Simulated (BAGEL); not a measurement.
# H2Se (hydrogen selenide) at HF/3-21G (density fitting with cc-pvqz-jkfit)

What is the vertical ionisation energy of H2Se (hydrogen selenide) at HF/3-21G (density fitting with cc-pvqz-jkfit)? 

The calculation is run with BAGEL 1.2.2.

9 further runs of the same task are left out: 9 set aside as unsound or not needed.

**Measured values to compare with.**

From NIST CCCBDB, for the gas: dipole moment 0.63 D.

How close the calculation comes is told below.

### Step 1. The system as given

H2Se: 3 atoms, total charge 0, spin state singlet. As SMILES, `[SeH2]`. Geometry: relaxed at PBE0-D4/def2-TZVP.

Bond lengths: Se1–H2 1.467 Å, Se1–H3 1.467 Å. Angles: H2–Se1–H3 91.2°.

### Step 2. The energy at HF/3-21G (density fitting with cc-pvqz-jkfit)

Input file input.json:

```json
{ "bagel": [

{
  "title": "molecule",
  "basis": "3-21g",
  "df_basis": "cc-pvqz-jkfit",
  "angstrom": true,
  "geometry": [
    { "atom": "Se", "xyz": [       0.560660,      -0.274700,       0.280190 ] },
    { "atom": "H", "xyz": [       0.045430,       1.091880,       0.143880 ] },
    { "atom": "H", "xyz": [      -0.606090,      -0.817190,      -0.424060 ] }
  ]
},

{
  "title": "hf",
  "charge": 0
},

{
  "title": "print",
  "file": "orbitals.molden",
  "orbitals": true
}

]}
```

Command:

```
$ BAGEL_NUM_THREADS=1 BAGEL input.json > input.out
```

Standard output:

```text
* using 1 threads per process

  ===============================================================
  ===============================================================

  *** Geometry ***

  { "atom" : "Se", "xyz" : [      1.059494,     -0.519108,      0.529482 ] },
  { "atom" : "H", "xyz" : [      0.085850,      2.063354,      0.271894 ] },
  { "atom" : "H", "xyz" : [     -1.145344,     -1.544265,     -0.801357 ] },

  Number of auxiliary basis functions:      320

  Since a DF basis is specified, we compute 2- and 3-index integrals:
    o Being stored without compression. Storage requirement is 0.002 GB

  Number of basis functions:       26
  Number of electrons      :       36

    * METHOD: MOLECULE                             0.06

  *** RHF ***

  === Nuclear Repulsion ===
    24.7844452109

      * DIIS with orbital gradients will be used.

  === RHF iteration (3-21g) ===
      0      -2389.59500350          0.01214373           0.01
      1      -2389.61127956          0.00129400           0.01
      2      -2389.61175448          0.00040684           0.01
      3      -2389.61178272          0.00007568           0.01
      4      -2389.61178462          0.00001428           0.01
      5      -2389.61178467          0.00000141           0.01
      6      -2389.61178467          0.00000022           0.01
      7      -2389.61178467          0.00000002           0.01
      8      -2389.61178467          0.00000000           0.01
    * SCF iteration converged.

    * Permanent dipole moment:
           (    0.371771,    -0.182147,     0.185791) a.u.

    * METHOD: HF                                   0.12

    * METHOD: PRINT                                0.00

  ===============================================================
```

Run time: 0.3 s. Hardware: 1 thread of Arm Neoverse V1, shared host.

### Step 3. The doublet cation, same level

Input file input.json:

```json
{ "bagel" : [

{
  "title" : "molecule",
  "basis" : "3-21g",
  "df_basis" : "cc-pvqz-jkfit",
  "angstrom" : true,
  "geometry" : [
    { "atom" : "Se", "xyz" : [       0.560660,      -0.274700,       0.280190 ] },
    { "atom" : "H", "xyz" : [       0.045430,       1.091880,       0.143880 ] },
    { "atom" : "H", "xyz" : [      -0.606090,      -0.817190,      -0.424060 ] }
  ]
},

{ "title" : "uhf", "charge" : 1, "nopen" : 1 },

{ "title" : "print", "file" : "orbitals.molden", "orbitals" : true }

]}
```

Command:

```
$ BAGEL_NUM_THREADS=1 BAGEL input.json > input.out
```

Standard output:

```text
* using 1 threads per process

  ===============================================================
  ===============================================================

  *** Geometry ***

  { "atom" : "Se", "xyz" : [      1.059494,     -0.519108,      0.529482 ] },
  { "atom" : "H", "xyz" : [      0.085850,      2.063354,      0.271894 ] },
  { "atom" : "H", "xyz" : [     -1.145344,     -1.544265,     -0.801357 ] },

  Number of auxiliary basis functions:      320

  Since a DF basis is specified, we compute 2- and 3-index integrals:
    o Being stored without compression. Storage requirement is 0.002 GB

  Number of basis functions:       26
  Number of electrons      :       36

    * METHOD: MOLECULE                             0.06

  *** Open-shell HF ***

  === Nuclear Repulsion ===
    24.7844452109

      * DIIS with orbital gradients will be used.

  === UHF iteration (3-21g) ===
      0      -2389.25116814          0.02495708           0.01
      1      -2389.28358108          0.00501052           0.01
      2      -2389.28462326          0.00069921           0.01
      3      -2389.28480397          0.00025324           0.01
      4      -2389.28488325          0.00004627           0.01
      5      -2389.28492242          0.00000981           0.01
      6      -2389.28493936          0.00000573           0.01
      7      -2389.28494972          0.00000222           0.01
      8      -2389.28495153          0.00000025           0.01
      9      -2389.28495153          0.00000005           0.01
     10      -2389.28495153          0.00000002           0.01
     11      -2389.28495153          0.00000001           0.01
    * SCF iteration converged.

    * S^2 (UHF) is 0.7586

    * Permanent dipole moment:
           (    0.610054,    -0.298897,     0.304871) a.u.

    * METHOD: UHF                                  0.23

    * METHOD: PRINT                                0.00

  ===============================================================
```

Wall time 0.42 s (1 thread of Arm Neoverse V1, shared host).

### Step 4. Results

At HF/3-21G (density fitting with cc-pvqz-jkfit):

| quantity | value |
| --- | --- |
| singlet H2Se: total energy | -2389.61178 Eh |
| singlet H2Se: dipole moment | 1.15 D |
| singlet H2Se: HOMO energy | -9.69 eV |
| singlet H2Se: LUMO energy | 4.15 eV |
| singlet H2Se: HOMO–LUMO gap | 13.84 eV |
| doublet cation: total energy | -2389.28495 Eh |
| doublet cation: ⟨S²⟩ | 0.759 |
| vertical ionisation energy (to the doublet cation) | 8.894 eV |

**Reading.** Removing an electron at fixed nuclei costs 8.89 eV (205 kcal/mol). The negative HOMO energy of the first species, 9.69 eV, lies 0.80 eV above that difference. At HF/3-21G: Experiment gives 0.63 D for the dipole moment (NIST CCCBDB), so the computed value is 0.52 D (83 %) too high.
